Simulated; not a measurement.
# GaFe2: a listed cell, distorted in several ways, part 2 of 2

A set of self-consistent runs on GaFe2 under further strains and shifts, swapped elements, other functionals, to map its energy surface near the listed cell.

DFT PBE, scalar-relativistic, plane waves, PAW. Earlier steps stand in the parts before.

### Step 4. One element swapped, cell strained: Ga → In, first probe

What differs from the listed cell: In takes all sites of Ga, and lengths are scaled by 1.031 as a first guess of the size; strain xx, yy, zz, yz, xz, xy = +5.7, +5.7, -0.3, +0.0, +0.0, +0.0 %; atoms moved by 0.06 Å root mean square, at most 0.07 Å.

input.yaml

```yaml
crystal:
  lattice:
    - [2.8903218571, 0.0, 0.0]
    - [-1.4451609285, 2.5030921533, 0.0]
    - [0.0, 0.0, 6.5139392661]
  atoms:
    - { symbol: In, position: [0.0, 0.0, 0.0] }
    - { symbol: Fe, position: [0.3333333333, 0.6666666667, 0.6549676943], spin: 4.0 }
    - { symbol: Fe, position: [0.6666666667, 0.3333333333, 0.3450323057], spin: 4.0 }
basis:
  ecutwfc: 420
kpoints:
  mp_grid: { grid: [6, 6, 4] }
hamiltonian:
  xc: pbe
scf:
  occupations: { method: gaussian, width: 0.1 }
  lower_state_search: "off"
output:
  forces: true
  stress: true
  eigenvalues: true
  populations: true
magnetization:
  spin_polarized: true
```

Launch:

```sh
$ dft run input.yaml --threads 1 --pin off --max-ram 2560MiB --backend cpu --events-out ev --progress --plain --runs-dir out
```

What it wrote, shortened:

```text
Warning: RAYON_NUM_THREADS=1 ignored (pool sized by the plan → 1); use --threads N
[...]
Pseudopotentials: kind: paw
Pseudopotential: In, paw, valence charge 13, recommended cutoff 420 eV (normal), In.paw
Pseudopotential: Fe, paw, valence charge 16, recommended cutoff 420 eV (normal), Fe.paw
Functional definition: PBE
[...]
Crystal: 3 atoms, lattice volume = 47.127 Å³
Basis set: ecut = 420 eV, 921 PW (Γ), exchange–correlation on 40×40×90 points (8 copies of the dense FFT grid, shifted against one another)
Bands: 32, of which v1, the nominal top of the filled ones, is band 23 counted from 1 (22 counted from 0)
Symmetry: 12 space group operations
Space group: P-3m1 (ITA 164), of the structure as read, at distance tolerance 3.6e-5 Å
Magnetic group: BNS 164.85 (UNI 1315), of the structure as read, at distance tolerance 3.6e-5 Å
k-points: 24 of 144
[...]
Starting moments: Σ|m| = 8 μB on 2 of 3 sites
[...]
Per-site moments (μB) at R_I (Å): [(-0.07015112807488842, 1.154705121417826), (2.633879048880113, 1.080451753735047), (2.6338790488801123, 1.080451753735047)]
Free energy (F): -14557.386105 eV
[...]
E sigma→0 (E₀):  -14557.376236 eV
Entropy (-TS):   -0.019739 eV (-6.580 meV/atom)
Fermi energy:    14.972279 eV
[...]
--- Forces (eV/Å), atoms counted from 1 ---
  atom   1  In    -0.00000000     0.00000000     0.00000000
  atom   2  Fe    -0.00000000     0.00000000    -1.49956801
  atom   3  Fe     0.00000000    -0.00000000     1.49956801
[...]
--- Stress (GPa, compression-positive) ---
        2.270327       0.000000       0.000000
        0.000000       2.270327       0.000000
        0.000000      -0.000000      -8.454316
  P = ⅓ Tr σ = -1.3046 GPa (-13.046 kbar)
--- Band table (eV; the first three rows and the last of 48) ---
[...]
--- Löwdin populations: 3 sites ---
  site symbol       q [e]    m [muB]
     0     In     13.4722    -0.1813
     1     Fe     15.5867     2.6760
     2     Fe     15.5867     2.6760
  spilling = 0.007875 (of n_electrons = 45.000000)
```

It took 10 s on 1 thread of Intel Xeon at 2.50GHz (Skylake/Cascade Lake), shared host; peak memory 0.38 GiB.

Per atom:

```tsv
atom	moment in the atom's sphere (μB)	Löwdin electrons
In1	-0.07	13.47
Fe2	2.63	15.59
Fe3	2.63	15.59
```

The Löwdin counts miss 0.35 of the 45 electrons, which the atomic orbitals do not span, so they are no charges.

### Step 5. One element swapped, cell strained: Ga → In

input.yaml

```yaml
crystal:
  lattice:
    - [2.8903218571, 0.0, 0.0]
    - [-1.4451609285, 2.5030921533, 0.0]
    - [0.0, 0.0, 6.5139392661]
  atoms:
    - { symbol: In, position: [0.0, 0.0, 0.0] }
    - { symbol: Fe, position: [0.3333333333, 0.6666666667, 0.6549676943], spin: 2.9 }
    - { symbol: Fe, position: [0.6666666667, 0.3333333333, 0.3450323057], spin: 2.9 }
basis:
  ecutwfc: 420
kpoints:
  mp_grid: { grid: [18, 18, 8] }
hamiltonian:
  xc: pbe
scf:
  occupations: { method: gaussian, width: 0.1 }
output:
  forces: true
  stress: true
  eigenvalues: true
  populations: true
magnetization:
  spin_polarized: true
```

Launch:

```sh
$ dft run input.yaml --threads 1 --pin off --max-ram 2560MiB --backend cpu --events-out ev --progress --plain --runs-dir out
```

What it wrote, shortened:

```text
Warning: RAYON_NUM_THREADS=1 ignored (pool sized by the plan → 1); use --threads N
[...]
Pseudopotentials: kind: paw
Pseudopotential: In, paw, valence charge 13, recommended cutoff 420 eV (normal), In.paw
Pseudopotential: Fe, paw, valence charge 16, recommended cutoff 420 eV (normal), Fe.paw
Functional definition: PBE
[...]
Crystal: 3 atoms, lattice volume = 47.127 Å³
Basis set: ecut = 420 eV, 921 PW (Γ), exchange–correlation on 40×40×90 points (8 copies of the dense FFT grid, shifted against one another)
Bands: 31, of which v1, the nominal top of the filled ones, is band 23 counted from 1 (22 counted from 0)
Symmetry: 12 space group operations
Space group: P-3m1 (ITA 164), of the structure as read, at distance tolerance 3.6e-5 Å
Magnetic group: BNS 164.85 (UNI 1315), of the structure as read, at distance tolerance 3.6e-5 Å
k-points: 266 of 2592
[...]
Starting moments: Σ|m| = 5.8 μB on 2 of 3 sites
[...]
Per-site moments (μB) at R_I (Å): [(-0.05790052649022569, 1.154705121417826), (2.6736860305811887, 1.080451753735047), (2.673686030581189, 1.080451753735047)]
Free energy (F): -14557.432930 eV
[...]
E sigma→0 (E₀):  -14557.424003 eV
Entropy (-TS):   -0.017854 eV (-5.951 meV/atom)
Fermi energy:    14.974574 eV
[...]
--- Forces (eV/Å), atoms counted from 1 ---
  atom   1  In     0.00000000    -0.00000000     0.00000000
  atom   2  Fe    -0.00000000     0.00000000    -1.56325823
  atom   3  Fe     0.00000000    -0.00000000     1.56325823
[...]
--- Stress (GPa, compression-positive) ---
        2.493576       0.000000      -0.000000
        0.000000       2.493576      -0.000000
        0.000000      -0.000000      -7.516873
  P = ⅓ Tr σ = -0.8432 GPa (-8.432 kbar)
--- Band table (eV; the first three rows and the last of 532) ---
[...]
--- Löwdin populations: 3 sites ---
  site symbol       q [e]    m [muB]
     0     In     13.4798    -0.1579
     1     Fe     15.5837     2.7172
     2     Fe     15.5837     2.7172
  spilling = 0.007840 (of n_electrons = 45.000000)
```

Wall time 2.1 min (1 thread of Intel Xeon at 2.50GHz (Skylake/Cascade Lake), shared host); peak memory 0.81 GiB.

Site by site:

```tsv
atom	moment in the atom's sphere (μB)	Löwdin electrons
In1	-0.06	13.48
Fe2	2.67	15.58
Fe3	2.67	15.58
```

The Löwdin counts miss 0.35 of the 45 electrons, which the atomic orbitals do not span, so they are no charges.

### Step 6. Functional and cell changed: LDA

What differs from the listed cell: strain xx, yy, zz, yz, xz, xy = -3.9, -3.9, -3.9, +0.0, +0.0, +0.0 %.

input.yaml

```yaml
crystal:
  lattice:
    - [2.5501052991, 0.0, 0.0]
    - [-1.2750526495, 2.2084559713, 0.0]
    - [0.0, 0.0, 6.0931986213]
  atoms:
    - { symbol: Ga, position: [0.0, 0.0, 0.0] }
    - { symbol: Fe, position: [0.3333333333, 0.6666666667, 0.66656], spin: 2.72 }
    - { symbol: Fe, position: [0.6666666667, 0.3333333333, 0.33344], spin: 2.72 }
basis:
  ecutwfc: 420
kpoints:
  mp_grid: { grid: [18, 18, 8] }
hamiltonian:
  xc: lda
scf:
  occupations: { method: gaussian, width: 0.1 }
output:
  forces: true
  stress: true
  eigenvalues: true
  populations: true
magnetization:
  spin_polarized: true
```

Launch:

```sh
$ dft run input.yaml --threads 1 --pin off --max-ram 2560MiB --backend cpu --events-out ev --progress --plain --runs-dir out
```

What it wrote, shortened:

```text
Warning: RAYON_NUM_THREADS=1 ignored (pool sized by the plan → 1); use --threads N
[...]
Pseudopotentials: kind: paw
Pseudopotential: Ga, paw, valence charge 13, recommended cutoff 420 eV (normal), Ga.paw
Pseudopotential: Fe, paw, valence charge 16, recommended cutoff 420 eV (normal), Fe.paw
Functional definition: SPW92
[...]
Crystal: 3 atoms, lattice volume = 34.316 Å³
Basis set: ecut = 420 eV, 687 PW (Γ)
Bands: 31, of which v1, the nominal top of the filled ones, is band 23 counted from 1 (22 counted from 0)
Symmetry: 12 space group operations
Space group: P-3m1 (ITA 164), of the structure as read, at distance tolerance 3.2e-5 Å
Magnetic group: BNS 164.85 (UNI 1315), of the structure as read, at distance tolerance 3.2e-5 Å
k-points: 266 of 2592
[...]
Starting moments: Σ|m| = 5.44 μB on 2 of 3 sites
[...]
Per-site moments (μB) at R_I (Å): [(-0.02305997947352475, 1.035001013476882), (1.2816928435611092, 1.034349844545631), (1.2816928435611095, 1.034349844545631)]
Free energy (F): -12546.723556 eV
[...]
E sigma→0 (E₀):  -12546.717548 eV
Entropy (-TS):   -0.012015 eV (-4.005 meV/atom)
Fermi energy:    17.840416 eV
[...]
--- Forces (eV/Å), atoms counted from 1 ---
  atom   1  Ga     0.00000000     0.00000000     0.00000000
  atom   2  Fe    -0.00000000     0.00000000    -1.04469005
  atom   3  Fe     0.00000000    -0.00000000     1.04469005
[...]
--- Stress (GPa, compression-positive) ---
       -2.353910      -0.000000       0.000000
       -0.000000      -2.353910      -0.000000
       -0.000000      -0.000000     -16.534191
  P = ⅓ Tr σ = -7.0807 GPa (-70.807 kbar)
--- Band table (eV; the first three rows and the last of 532) ---
[...]
--- Löwdin populations: 3 sites ---
  site symbol       q [e]    m [muB]
     0     Ga     13.3442    -0.0640
     1     Fe     15.6775     1.3107
     2     Fe     15.6775     1.3107
  spilling = 0.006685 (of n_electrons = 45.000000)
```

It took 1.8 min on 1 thread of Intel Xeon at 2.50GHz (Skylake/Cascade Lake), shared host; peak memory 0.69 GiB.

By site:

```tsv
atom	moment in the atom's sphere (μB)	Löwdin electrons
Ga1	-0.02	13.34
Fe2	1.28	15.68
Fe3	1.28	15.68
```

The Löwdin counts miss 0.30 of the 45 electrons, which the atomic orbitals do not span, so they are no charges.

### Step 7. All points side by side

What follows sums up all 2 parts.

```
step                                         case  energy (meV/atom)  pressure (GPa)  largest force (eV/Å)  gap on the mesh (eV)
                                      listed cell                  0             0.1                  0.03                  0.00
   3               a distortion of lower symmetry            timeout                                                            
   5  one element swapped, cell strained: Ga → In                n/a            -0.8                  1.56                  0.00
   6             functional and cell changed: LDA                n/a            -7.1                  1.04                  0.00
```

Energies are counted from the listed cell, with the smearing taken to zero. Other atoms or functionals have another zero of energy (n/a). A gap of 0.00 means none on the mesh at this level.

The listed cell carries 0.1 GPa and forces up to 0.03 eV/Å at this level, so it is close to this functional's equilibrium.
